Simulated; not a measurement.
# Al⁺ in [Ne] 3s2: an all-electron calculation

Aim: the levels, the sizes of the orbitals and the parts of the energy of the aluminium ion Al+.

Method: non-relativistic Kohn-Sham, SOGGA, spin-polarised, spherical densities, point nucleus. Code: a radial shooting solver on a logarithmic mesh, Libxc functionals.

## (1) Starting point

| Item | Value |
| --- | --- |
| element | aluminium (Z = 13) |
| charge | +1 |
| electrons | 12 |
| configuration | [Ne] 3s2 |

Outer shells as boxes (Hund's rule):

Al⁺
```
[Ne] core
3s [↑↓]
```

## (2) The run

The run's settings:

```text
Z 13
configuration [Ne] 3s2
relativity non-relativistic
functional sogga,pbe
spin polarised
nucleus point
```

Started as:

```sh
$ python run_ks.py task.json out
```

The same process makes all the runs of this session.

**Question.** What will this run give?

The runs gave:

| quantity | value |
| --- | --- |
| total energy | -241.44139 hartree |
| exchange-correlation share of it | 7.29 % |
| −T/E | 0.9984 |
| highest occupied level | 3s, -14.652 eV |
| most extended occupied level | 3s up, <r> = 2.39 bohr |
| radius at density 0.001 e/bohr³ | 3.89 bohr |
| maxima of the radial density | 2 |
| ionisation energy, NIST | 18.829 (exp.) eV |

**Reading.** 3 principal shells are occupied and 2 maxima appear in the radial density; where shells overlap, one shows as a shoulder or not at all. The ratio −T/E is 0.9984; for a non-relativistic Coulomb system it is 1 up to the kinetic part of correlation. Minus the highest eigenvalue, 14.652 eV, is 78 % of the tabulated ionisation energy (18.829 eV); the potential of a semilocal functional falls off too fast, so its top eigenvalue is too shallow. 

**Sources of the measured values.**

From NIST: ionisation energy of Al⁺ 18.8285 eV.

Cost: the run behind this took 0.09 s on one thread (processor not recorded).
